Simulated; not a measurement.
# Cs3Rb3B: stability and properties of the best candidate, part 3 of 4

A search for Cs3Rb3B left this cell lowest. How does it stand further tests, what are its properties?

DFT PBE, scalar-relativistic, plane waves, PAW. Earlier steps stand in the parts before.

## Step 4: Bands, states and charges

input.yaml reads:

```yaml
crystal:
  lattice:
    - [8.8675199001, 0.0052526272, -0.0040594231]
    - [-4.4280383162, 7.6935206157, -0.0017186411]
    - [-4.3775331343, -2.5559945331, 8.2697446507]
  atoms:
    - { symbol: Cs, position: [0.010297194, 0.1630429377, 0.5516843243] }
    - { symbol: Cs, position: [0.7054994253, 0.542433136, 0.5512763669] }
    - { symbol: Cs, position: [0.3903956534, 0.84752683, 0.5521727205] }
    - { symbol: Rb, position: [0.0072068978, 0.3035431618, 0.0203654837] }
    - { symbol: Rb, position: [0.3146142474, 0.0112106086, 0.0196985094] }
    - { symbol: Rb, position: [0.7150660398, 0.704006426, 0.0198991028] }
    - { symbol: B, position: [0.8569205423, 0.9282369002, 0.7849034925] }
basis:
  ecutwfc: 420
kpoints:
  mp_grid: { grid: [6, 4, 4] }
  band_path:
    path:
      - [[0.0, 0.0, 0.0], [0.5, -0.5, 0.0]]
      - [[0.0, 0.0, -0.5], [0.0, 0.0, 0.0], [0.0, 0.5, 0.0]]
      - [[0.5, 0.0, -0.5], [0.0, 0.0, 0.0], [0.0, 0.5, -0.5]]
      - [[0.5, 0.0, 0.0], [0.0, 0.0, 0.0], [0.5, -0.5, -0.5]]
    npoints: 14
hamiltonian:
  xc: pbe
scf:
  occupations: { method: gaussian, width: 0.1 }
  n_extra_bands: 17
output:
  forces: true
  stress: true
  eigenvalues: true
  populations: true
  dos: { projected: true, de: 0.02, nscf_kmesh: { grid: [8, 5, 5] } }
  bader: true
  write_density: true
  write_potential: true
  elf: true
  volumetric_format: npy
```

Started as:

```bash
> dft run input.yaml --threads 1 --pin off --max-ram 2560MiB --backend cpu --events-out ev --progress --plain --runs-dir out
```

Log:

```text
Warning: RAYON_NUM_THREADS=4 ignored (pool sized by the plan → 1); use --threads N
scf.n_extra_bands = 17 over 29 filled bands (N_el = 57.0): the run solves 46 bands
[... 10 set-up lines as earlier in the session ...]
Crystal: 7 atoms, lattice volume = 564.153 Å³
Basis set: ecut = 420 eV, 11015 PW (Γ), exchange–correlation on 120×120×144 points (8 copies of the dense FFT grid, shifted against one another)
Bands: 46, of which v1, the nominal top of the filled ones, is band 29 counted from 1 (28 counted from 0)
[... 1 set-up line as earlier in the session ...]
Space group: P1 (ITA 1), of the structure as read, at distance tolerance 8.3e-5 Å
k-points: 52 of 96 (time reversal used)
[... 10 set-up lines as earlier in the session ...]
SCF iter   1: F=—  HF=-26966.810750 eV  |F-HF|=—  |Δ(HF+E_count)|=         —  Δρ=6.12e-3  dr2=1.39e0  ethr=1.77e-3  ⟨swp⟩=14.0  Hψ=15863  notcnv=0
preconditioner: auto → Kerker (q_TF=auto, 1.862 Å⁻¹)  [metal: Δε(μ)=0.006 eV  Ē_g=2.397 eV  σ=0.100 eV  W_gap=0.03  n_scr=58 (ndim 8)  ℏωp=4.1 eV  f_vac=0.000  D(μ)=7.16/eV (n_scr^D=32)]
SCF iter   2: F=—  HF=-26966.728306 eV  |F-HF|=—  |Δ(HF+E_count)|=   8.24e-2  Δρ=1.61e-3  dr2=1.01e-1  ethr=1.77e-3  ⟨swp⟩=1.0  Hψ=2808  notcnv=0
SCF iter   3: F=—  HF=-26966.723780 eV  |F-HF|=—  |Δ(HF+E_count)|=   4.53e-3  Δρ=4.47e-4  dr2=8.18e-3  ethr=1.78e-4  ⟨swp⟩=1.3  Hψ=1957  notcnv=0
SCF iter   4: F=—  HF=-26966.723640 eV  |F-HF|=—  |Δ(HF+E_count)|=   1.40e-4  Δρ=1.45e-4  dr2=6.95e-4  ethr=1.44e-5  ⟨swp⟩=2.0  Hψ=2187  notcnv=0
SCF iter   5: F=—  HF=-26966.723651 eV  |F-HF|=—  |Δ(HF+E_count)|=   1.04e-5  Δρ=6.89e-5  dr2=5.37e-5  ethr=1.22e-6  ⟨swp⟩=2.3  Hψ=2719  notcnv=0
SCF iter   6: F=—  HF=-26966.723426 eV  |F-HF|=—  |Δ(HF+E_count)|=   2.25e-4  Δρ=1.73e-5  dr2=4.43e-6  ethr=9.41e-8  ⟨swp⟩=2.1  Hψ=3166  notcnv=0  defer=13
SCF iter   7: F=—  HF=-26966.723428 eV  |F-HF|=—  |Δ(HF+E_count)|=   1.59e-6  Δρ=5.75e-6  dr2=6.84e-7  ethr=7.78e-9  ⟨swp⟩=2.3  Hψ=2791  notcnv=0  defer=18
SCF iter   8: F=—  HF=-26966.723428 eV  |F-HF|=—  |Δ(HF+E_count)|=   3.42e-7  Δρ=2.19e-6  dr2=1.43e-7  ethr=1.20e-9  ⟨swp⟩=2.1  Hψ=2317  notcnv=0  defer=18
SCF iter   9: F=-26966.723428 eV  HF=-26966.723428 eV  |F-HF|=3.85e-9  |Δ(HF+E_count)|=   2.66e-8  Δρ=8.82e-7  dr2=1.92e-8  ethr=1.75e-10  ⟨swp⟩=19.0  Hψ=17999  notcnv=0
SCF 1 converged in 9 iterations: F = -26966.723428 eV  dr2 = 1.92e-8
NSCF: frozen V_eff on 102 k-points
NSCF: frozen V_eff on 101 k-points
SCF converged after 9 iterations
Free energy (F): -26966.723428 eV
Harris-Foulkes:  -26966.723428 eV  (|F-HF|=3.85e-9)
Internal energy: -26966.676923 eV  (E = F + TS)
E sigma→0 (E₀):  -26966.700176 eV
Entropy (-TS):   -0.046505 eV (-6.644 meV/atom)
Fermi energy:    2.408724 eV
--- Per-component energies (eV) ---
  E_band       = -596.336310
  E_kinetic    = 1034.007365
  E_local      = -3364.687880  (includes V_loc(G=0)·N_el)
  E_nonlocal   = 626.411945
  E_hartree    = 1049.229942
  E_xc         = -936.558320
  E_vxc        = -814.705382  (∫ρ·V_xc dr)
  E_paw        = -23132.739712  (= ΣΔE_a)
  E_vpaw       = -175.820568  (= ΣTr[D̂ρ^β])
  E_aug_tail   = -0.000008  (compensation charges beyond the density's cutoff)
  E_ewald      = -2242.340255
  E_smearing   = -0.046505  (= −TS)
  E_closure    = -0.000000  (closes the sum)
  Σ components = -26966.723428   (vs F -26966.723428, Δ=0.00e0)
--- Forces (eV/Å), atoms counted from 1 ---
  atom   1  Cs    -0.00065990    -0.00006105     0.00002040
  atom   2  Cs     0.00239009    -0.00093403    -0.00078206
  atom   3  Cs     0.00060917     0.00027805     0.00147928
  atom   4  Rb    -0.00120126     0.00072320    -0.00037039
  atom   5  Rb     0.00008008    -0.00087325    -0.00076152
  atom   6  Rb     0.00128876    -0.00022135     0.00014796
  atom   7  B     -0.00250753     0.00108806     0.00025691
  max |Σ_I F_I| component: 9.41e-6 eV/Å
--- Stress (GPa, compression-positive) ---
        0.003928       0.001082      -0.004275
        0.001082      -0.003735       0.000154
       -0.004275       0.000154       0.007166
  P = ⅓ Tr σ = 0.0025 GPa (0.025 kbar)
--- Band table (eV; the first three rows and the last of 52) ---
  k-point 0: bands = ["-26.0655", "-26.0620", "-26.0588", "-20.9480", "-20.9343", "-20.9301", "-10.2223", "-10.2085", "-10.2079", "-10.1818", "-10.1801", "-10.1795", "-10.1523", "-10.0802", "-10.0780", "-7.8915", "-7.8626", "-7.8590", "-7.8222", "-7.7931", "-7.7726", "-7.7693", "-7.6443", "-7.6413", "-2.4758", "1.0965", "2.1130", "2.3631", "2.3650", "3.2633", "3.4849", "3.4970", "3.5912", "3.5999", "3.6741", "3.8357", "3.8514", "4.1626", "4.1679", "4.1779", "5.0143", "5.0300", "5.4186", "5.7932", "5.8009", "5.8091"]
  k-point 1: bands = ["-26.0655", "-26.0620", "-26.0588", "-20.9481", "-20.9343", "-20.9301", "-10.2220", "-10.2084", "-10.2077", "-10.1818", "-10.1800", "-10.1794", "-10.1516", "-10.0801", "-10.0779", "-7.8914", "-7.8631", "-7.8594", "-7.8221", "-7.7962", "-7.7728", "-7.7694", "-7.6445", "-7.6414", "-2.4669", "1.1918", "2.0116", "2.3422", "2.3972", "3.0304", "3.3551", "3.4656", "3.5353", "3.6300", "3.8174", "3.8976", "3.9237", "4.2036", "4.2183", "4.3178", "4.9870", "5.2199", "5.4272", "5.5830", "5.5932", "5.7355"]
  k-point 2: bands = ["-26.0655", "-26.0620", "-26.0588", "-20.9481", "-20.9343", "-20.9301", "-10.2217", "-10.2083", "-10.2076", "-10.1817", "-10.1800", "-10.1794", "-10.1510", "-10.0801", "-10.0778", "-7.8913", "-7.8634", "-7.8599", "-7.8220", "-7.7993", "-7.7729", "-7.7695", "-7.6446", "-7.6416", "-2.4580", "1.3345", "1.8488", "2.3723", "2.3746", "2.9009", "3.3372", "3.4567", "3.4632", "3.6057", "3.7821", "3.7982", "3.9727", "4.4388", "4.4490", "4.5656", "5.1201", "5.1289", "5.1360", "5.2265", "5.5781", "5.5894"]
  k-point 51: bands = ["-26.0650", "-26.0622", "-26.0591", "-20.9446", "-20.9360", "-20.9318", "-10.2240", "-10.2095", "-10.2003", "-10.1894", "-10.1847", "-10.1657", "-10.1484", "-10.0852", "-10.0817", "-7.9194", "-7.8586", "-7.8349", "-7.7967", "-7.7860", "-7.7771", "-7.7617", "-7.6736", "-7.6558", "-2.4498", "1.6716", "2.0162", "2.1246", "2.2029", "2.7658", "2.9638", "3.1591", "3.3615", "3.4394", "3.8945", "3.9437", "4.2441", "4.4038", "4.5996", "4.7830", "4.8610", "5.1105", "5.1495", "5.3670", "5.5395", "5.7587"]
--- Löwdin populations: 7 sites ---
  site symbol       q [e]
     0     Cs      8.6921
     1     Cs      8.6913
     2     Cs      8.6870
     3     Rb      8.8175
     4     Rb      8.8144
     5     Rb      8.8154
     6      B      4.1432
  spilling = 0.005947 (of n_electrons = 57.000000)
--- Bader charges: 7 sites ---
  site symbol  charge [e]  shift [e]
     0     Cs      0.2647     0.0000
     1     Cs      0.2655     0.0000
     2     Cs      0.2704     0.0000
     3     Rb      0.2027     0.0000
     4     Rb      0.2086     0.0000
     5     Rb      0.2052     0.0000
     6      B     -1.4171     0.0000
  estimated error of the sums over rays = 2.9e-4 e
```

Run time: 13 min. Hardware: 1 thread of Arm Neoverse V1, shared host; peak memory 2 GiB.

By site:

```
atom  Löwdin electrons  Bader charge (e)  Bader volume (Å³)
 Cs1              8.69             +0.26               86.3
 Cs2              8.69             +0.27               86.2
 Cs3              8.69             +0.27               85.9
 Rb4              8.82             +0.20               82.4
 Rb5              8.81             +0.21               82.0
 Rb6              8.82             +0.21               82.2
  B7              4.14             -1.42               59.2
```

The Löwdin counts miss 0.34 of the 57 electrons, which the atomic orbitals do not span, so they are no charges.

bands.tsv at the labelled points (eV, zero at the Fermi level; the bands nearest the Fermi level):

```
point  band 26  band 27  band 28  band 29  band 30  band 31  band 32  band 33
    Γ    -1.31    -0.30    -0.05    -0.04     0.85     1.08     1.09     1.18
    X    -0.91    -0.49    -0.20    -0.05     0.51     0.58     0.88     1.04
    Y    -1.07    -0.56    -0.04    -0.03     0.49     0.93     1.05     1.05
    Γ    -1.31    -0.30    -0.05    -0.04     0.85     1.08     1.09     1.18
    Z    -0.91    -0.49    -0.19    -0.05     0.51     0.58     0.88     1.05
    R    -0.91    -0.49    -0.20    -0.06     0.51     0.58     0.88     1.04
    Γ    -1.31    -0.30    -0.05    -0.04     0.85     1.08     1.09     1.18
    T    -0.74    -0.40    -0.28    -0.20     0.36     0.55     0.75     0.96
    U    -0.75    -0.40    -0.28    -0.20     0.37     0.55     0.76     0.95
    Γ    -1.31    -0.30    -0.05    -0.04     0.85     1.08     1.09     1.18
    V    -0.74    -0.39    -0.28    -0.21     0.36     0.56     0.75     0.95
```

States per cell in windows of 1 eV, from dos.tsv and pdos.tsv (zero at the Fermi level):

```csv
from,to,total,Cs 6s,Rb 5s,B 2s,B 2p
-4,-3,0.00,0.00,0.00,0.00,0.00
-3,-2,0.00,0.00,0.00,0.00,0.00
-2,-1,0.70,0.27,0.32,0.03,0.04
-1,0,6.34,1.69,1.97,0.07,2.18
0,1,7.63,1.82,1.52,0.06,2.26
1,2,11.46,0.82,0.85,0.02,0.54
```

The solved bands begin to run out at 3.2 eV, so nothing above is shown.

A further 50 or so states lie below the table's range.

Density in a lattice plane of the grid's cell (edges 8.88 and 9.70 Å, at 0.007 of the third edge), which holds Cs and Rb.

Ten even steps from ' ' (0.01 e/Å³) to '@' (2.01 e/Å³):
```
          --####==..                        
            ....                            
....                                        
                                            
                                            
                                            
    ::----::                                
  ::++====++::                              
  --++..  ++--                              
  ::++====++::                              
    ::----::                                
                                            
                                            
                                            
                                            
                                            
                                            
          ::++**--..                        
        ..##@@@@@@--                        
        ::##@@%%@@--                        
```
Columns run along the first of these edges and rows up along the second, over one cell in 22 and 20 even steps from the bottom left corner. Atoms in the plane (fractional): Cs at (0.16, 0.55), Rb at (0.30, 0.02).

ELF in the same plane.

Values, 12 rows by 10 columns:
```
0.77 0.47 0.21 0.82 0.48 0.04 0.30 0.22 0.17 0.45
0.83 0.73 0.16 0.05 0.04 0.16 0.13 0.11 0.21 0.62
0.65 0.23 0.08 0.07 0.20 0.14 0.04 0.05 0.15 0.57
0.09 0.62 0.80 0.27 0.05 0.10 0.04 0.06 0.07 0.26
0.47 0.73 0.43 0.77 0.04 0.12 0.04 0.04 0.07 0.08
0.50 0.81 0.68 0.73 0.05 0.18 0.09 0.07 0.14 0.06
0.08 0.65 0.72 0.20 0.08 0.17 0.09 0.10 0.20 0.13
0.10 0.06 0.06 0.08 0.22 0.19 0.11 0.12 0.20 0.23
0.22 0.26 0.12 0.07 0.12 0.24 0.21 0.15 0.07 0.08
0.16 0.13 0.07 0.34 0.12 0.09 0.31 0.12 0.04 0.04
0.26 0.06 0.76 0.83 0.81 0.06 0.30 0.17 0.06 0.08
0.49 0.10 0.84 0.15 0.87 0.07 0.30 0.28 0.16 0.28
```
Columns run along the first of these edges and rows up along the second, over one cell in 10 and 12 even steps from the bottom left corner. Atoms in the plane (fractional): Cs at (0.16, 0.55), Rb at (0.30, 0.02).

Both are smooth fields of the valence electrons: close to the nuclei they are not physical.

Maxima of ELF outside the ion cores: 0.86 in the shell around B, 0.9 Å from B.

## Step 5: The cell scaled to 0.97 of its volume

input.yaml reads:

```yaml
crystal:
  lattice:
    - [8.7779428677, 0.0051995667, -0.004018416]
    - [-4.3833075982, 7.6158029727, -0.0017012799]
    - [-4.3333126046, -2.5301746412, 8.186206165]
  atoms:
    - { symbol: Cs, position: [0.010297194, 0.1630429377, 0.5516843243] }
    - { symbol: Cs, position: [0.7054994253, 0.542433136, 0.5512763669] }
    - { symbol: Cs, position: [0.3903956534, 0.84752683, 0.5521727205] }
    - { symbol: Rb, position: [0.0072068978, 0.3035431618, 0.0203654837] }
    - { symbol: Rb, position: [0.3146142474, 0.0112106086, 0.0196985094] }
    - { symbol: Rb, position: [0.7150660398, 0.704006426, 0.0198991028] }
    - { symbol: B, position: [0.8569205423, 0.9282369002, 0.7849034925] }
basis:
  ecutwfc: 420
kpoints:
  mp_grid: { grid: [6, 4, 4] }
hamiltonian:
  xc: pbe
scf:
  occupations: { method: gaussian, width: 0.1 }
output:
  forces: true
  stress: true
  eigenvalues: true
relax:
  adjacent_minimum: "off"
  f_tol: 0.01
  max_steps: 30
  cell: { stress_tol: 0.1, fix: [volume] }
```

Started as:

```bash
> dft run input.yaml --threads 1 --pin off --max-ram 2560MiB --backend cpu --events-out ev --progress --plain --runs-dir out
```

Log:

```text
Warning: RAYON_NUM_THREADS=4 ignored (pool sized by the plan → 1); use --threads N
[... 10 set-up lines as earlier in the session ...]
Crystal: 7 atoms, lattice volume = 547.228 Å³
Basis set: ecut = 420 eV, 10709 PW (Γ), exchange–correlation on 120×120×144 points (8 copies of the dense FFT grid, shifted against one another)
Bands: 36, of which v1, the nominal top of the filled ones, is band 29 counted from 1 (28 counted from 0)
[... 1 set-up line as earlier in the session ...]
Space group: P1 (ITA 1), of the structure as read, at distance tolerance 8.2e-5 Å
k-points: 52 of 96 (time reversal used)
[... 10 set-up lines as earlier in the session ...]
SCF iter   1: F=—  HF=-26966.779993 eV  |F-HF|=—  |Δ(HF+E_count)|=         —  Δρ=5.34e-3  dr2=1.03e0  ethr=1.77e-3  ⟨swp⟩=11.4  Hψ=9146  notcnv=0
preconditioner: auto → Kerker (q_TF=auto, 1.871 Å⁻¹)  [metal: Δε(μ)=0.006 eV  Ē_g=1.470 eV  σ=0.100 eV  W_gap=0.03  n_scr=58 (ndim 8)  ℏωp=4.2 eV  f_vac=0.000  D(μ)=7.34/eV (n_scr^D=34)]
SCF iter   2: F=—  HF=-26966.719113 eV  |F-HF|=—  |Δ(HF+E_count)|=   6.09e-2  Δρ=1.27e-3  dr2=6.49e-2  ethr=1.77e-3  ⟨swp⟩=1.0  Hψ=2288  notcnv=0
SCF iter   3: F=—  HF=-26966.717499 eV  |F-HF|=—  |Δ(HF+E_count)|=   1.61e-3  Δρ=4.63e-4  dr2=8.74e-3  ethr=1.14e-4  ⟨swp⟩=1.8  Hψ=1852  notcnv=0  defer=6
SCF iter   4: F=—  HF=-26966.717171 eV  |F-HF|=—  |Δ(HF+E_count)|=   3.28e-4  Δρ=1.67e-4  dr2=1.15e-3  ethr=1.53e-5  ⟨swp⟩=2.0  Hψ=2026  notcnv=0  defer=6
SCF iter   5: F=—  HF=-26966.717180 eV  |F-HF|=—  |Δ(HF+E_count)|=   9.17e-6  Δρ=6.54e-5  dr2=4.98e-5  ethr=2.01e-6  ⟨swp⟩=3.0  Hψ=2723  notcnv=0  defer=6
SCF iter   6: F=—  HF=-26966.717130 eV  |F-HF|=—  |Δ(HF+E_count)|=   4.99e-5  Δρ=1.79e-5  dr2=5.37e-6  ethr=8.73e-8  ⟨swp⟩=2.1  Hψ=2967  notcnv=0  defer=17
SCF iter   7: F=—  HF=-26966.717132 eV  |F-HF|=—  |Δ(HF+E_count)|=   1.58e-6  Δρ=6.69e-6  dr2=9.02e-7  ethr=9.42e-9  ⟨swp⟩=2.6  Hψ=2801  notcnv=0  defer=17
SCF iter   8: F=—  HF=-26966.717132 eV  |F-HF|=—  |Δ(HF+E_count)|=   4.63e-7  Δρ=2.34e-6  dr2=1.63e-7  ethr=1.58e-9  ⟨swp⟩=2.5  Hψ=2312  notcnv=0  defer=17
SCF iter   9: F=-26966.717132 eV  HF=-26966.717132 eV  |F-HF|=5.25e-9  |Δ(HF+E_count)|=   3.52e-8  Δρ=8.61e-7  dr2=2.06e-8  ethr=1.75e-10  ⟨swp⟩=14.0  Hψ=10167  notcnv=0
SCF 1 converged in 9 iterations: F = -26966.717132 eV  dr2 = 2.06e-8
relax step   1: F+E_penalty+E_count = -26966.71713218 eV  Δ(F+E_penalty+E_count) = +0.000e0 eV  max|allowed force component| = 2.716e-2 eV/Å  Δτ_max = 0.0000 Å  P = +0.120 GPa  Ω = 547.228 Å³  fix = [volume]  reactions: volume +0.120 GPa  (9 SCF iters, dr2 threshold 1.00e-7 eV, accepted)
[... 13 lines left out ...]
relax step   2: F+E_penalty+E_count = -26966.71892227 eV  Δ(F+E_penalty+E_count) = -1.790e-3 eV  max|allowed force component| = 1.316e-2 eV/Å  Δτ_max = 0.0151 Å  P = +0.095 GPa  Ω = 547.228 Å³  energy of the carried Pulay correction = +3.135e-17 eV  fix = [volume]  reactions: volume +0.095 GPa  (7 SCF iters, dr2 threshold 4.61e-8 eV, accepted)
[... 11 lines left out ...]
relax step   3: F+E_penalty+E_count = -26966.71927312 eV  Δ(F+E_penalty+E_count) = -3.508e-4 eV  max|allowed force component| = 5.871e-3 eV/Å  Δτ_max = 0.0191 Å  P = +0.075 GPa  Ω = 547.228 Å³  fix = [volume]  reactions: volume +0.075 GPa  (7 SCF iters, dr2 threshold 1.08e-8 eV, accepted)
[... 11 lines left out ...]
relax step   4: F+E_penalty+E_count = -26966.71927401 eV  Δ(F+E_penalty+E_count) = -8.914e-7 eV  max|allowed force component| = 5.874e-3 eV/Å  Δτ_max = 0.0000 Å  P = +0.075 GPa  Ω = 547.228 Å³  fix = [volume]  reactions: volume +0.075 GPa  stress off target by 1.20e-2 GPa on what of the cell is left free  SCF on the basis re-selected at this cell (its energy is not comparable with the rows above)  (6 SCF iters)
basis re-selected at this cell: Δ(F+E_penalty+E_count) = -8.914e-7 eV, ΔP = -0.000 GPa vs the last step (what re-selecting the basis moved, of the pressure what is left beyond the Pulay correction that the steps carried, after the strain that the cell walked since its last selection, with what the two solves' SCF thresholds leave and, on support functions, any second-order correction that the steps lacked; it is no measure of the basis error at this ecutwfc). This SCF's stress stands 1.20e-2 GPa from its target on what of the cell is left free (relax.cell.stress_tol is 1.00e-1 GPa) and its largest allowed force component is 5.87e-3 eV/Å (relax.f_tol is 1.00e-2 eV/Å): within both
SCF converged after 6 iterations
Free energy (F): -26966.719274 eV
Harris-Foulkes:  -26966.719274 eV  (|F-HF|=9.82e-11)
Internal energy: -26966.673241 eV  (E = F + TS)
E sigma→0 (E₀):  -26966.696257 eV
Entropy (-TS):   -0.046033 eV (-6.576 meV/atom)
Fermi energy:    2.553645 eV
--- Per-component energies (eV) ---
  E_band       = -587.758301
  E_kinetic    = 1034.415143
  E_local      = -3312.706559  (includes V_loc(G=0)·N_el)
  E_nonlocal   = 626.512747
  E_hartree    = 1027.463023
  E_xc         = -936.819452
  E_vxc        = -815.060085  (∫ρ·V_xc dr)
  E_paw        = -23132.766402  (= ΣΔE_a)
  E_vpaw       = -175.845847  (= ΣTr[D̂ρ^β])
  E_aug_tail   = -0.000008  (compensation charges beyond the density's cutoff)
  E_ewald      = -2272.771733
  E_smearing   = -0.046033  (= −TS)
  E_closure    = 0.000000  (closes the sum)
  Σ components = -26966.719274   (vs F -26966.719274, Δ=0.00e0)
--- Forces (eV/Å), atoms counted from 1 ---
  atom   1  Cs    -0.00289958    -0.00540993    -0.00451405
  atom   2  Cs    -0.00128554     0.00317341    -0.00271484
  atom   3  Cs     0.00401631     0.00281925    -0.00369797
  atom   4  Rb     0.00186694    -0.00294175     0.00289647
  atom   5  Rb    -0.00366019    -0.00287508     0.00441862
  atom   6  Rb     0.00260935     0.00463867     0.00587371
  atom   7  B     -0.00064738     0.00059537    -0.00226132
  max |Σ_I F_I| component: 6.06e-7 eV/Å
--- Stress (GPa, compression-positive) ---
        0.073312       0.000320      -0.002551
        0.000320       0.066067      -0.000576
       -0.002551      -0.000576       0.086983
  P = ⅓ Tr σ = 0.0755 GPa (0.755 kbar)
--- Band table (eV; the first three rows and the last of 52) ---
  k-point 0: bands = ["-25.9087", "-25.9050", "-25.9018", "-20.7956", "-20.7807", "-20.7774", "-10.0682", "-10.0539", "-10.0531", "-10.0275", "-10.0253", "-10.0244", "-9.9982", "-9.9236", "-9.9214", "-7.7442", "-7.7153", "-7.7124", "-7.6791", "-7.6451", "-7.6196", "-7.6167", "-7.4886", "-7.4862", "-2.3347", "1.2136", "2.2453", "2.5060", "2.5081", "3.4080", "3.6240", "3.6515", "3.7494", "3.7559", "3.8209", "4.0005"]
[... 3 lines left out ...]
--- Relaxed structure (3 steps of the walk, 3 accepted, 1 SCFs on fresh bases) ---
  F+E_penalty+E_count = -26966.71927401 eV   max|allowed force component| = 5.874e-3 eV/Å   (the final SCF, on the basis selected at the relaxed cell)
  cell:  # Å, volume = 547.2284 Å³
    - [8.778925574025038, 0.008063391860209225, -0.007504805208252001]
    - [-4.381306317489107, 7.6053500606839455, -0.0007004531455113202]
    - [-4.337870110253791, -2.5293855128810723, 8.196964436273571]
  atoms:
    - { symbol: Cs, position: [0.01206610449223966, 0.1654793038928925, 0.5509771314681527] }
    - { symbol: Cs, position: [0.7045202518317518, 0.5395852550285494, 0.5498518516993343] }
    - { symbol: Cs, position: [0.38748504579119114, 0.8471325220528498, 0.5517076627764977] }
    - { symbol: Rb, position: [0.00808249121548752, 0.30718271332648645, 0.021469908938872337] }
    - { symbol: Rb, position: [0.31810127588047415, 0.011472205563818855, 0.02033617631875664] }
    - { symbol: Rb, position: [0.7127248753103438, 0.7007428447389045, 0.020475530880283532] }
    - { symbol: B, position: [0.8570199554785121, 0.928405155696499, 0.7851817380181026] }
```

Wall time 7.5 min (1 thread of Arm Neoverse V1, shared host); peak memory 1.1 GiB.

Relaxation path:

| step | E - E(step 1) (eV/cell) | largest force component (eV/Å) | pressure (GPa) | volume (Å³) |
| --- | --- | --- | --- | --- |
| 1 | 0.0000 | 0.0272 | 0.12 | 547.23 |
| 2 | -0.0018 | 0.0132 | 0.09 | 547.23 |
| 3 | -0.0021 | 0.0059 | 0.08 | 547.23 |
| 4 | -0.0021 | 0.0059 | 0.08 | 547.23 |

Step 1 is the start. Step 4 repeats the geometry before it on a plane-wave basis chosen anew for that cell, so its energy need not be comparable with the rows above.

|  | before | after | change |
| --- | --- | --- | --- |
| a (Å) | 8.778 | 8.779 | 0.0 % |
| b (Å) | 8.787 | 8.777 | -0.1 % |
| c (Å) | 9.602 | 9.613 | +0.1 % |
| α (°) | 90.20 | 90.16 | 0.0 % |
| β (°) | 116.86 | 116.89 | 0.0 % |
| volume (Å³/atom) | 78.18 | 78.18 | 0.0 % |
| shortest distance (Å) | 3.262 | 3.286 | +0.7 % |
| space group (0.01 Å) | P1 | P1 | same |

[end of part 3 of 4]
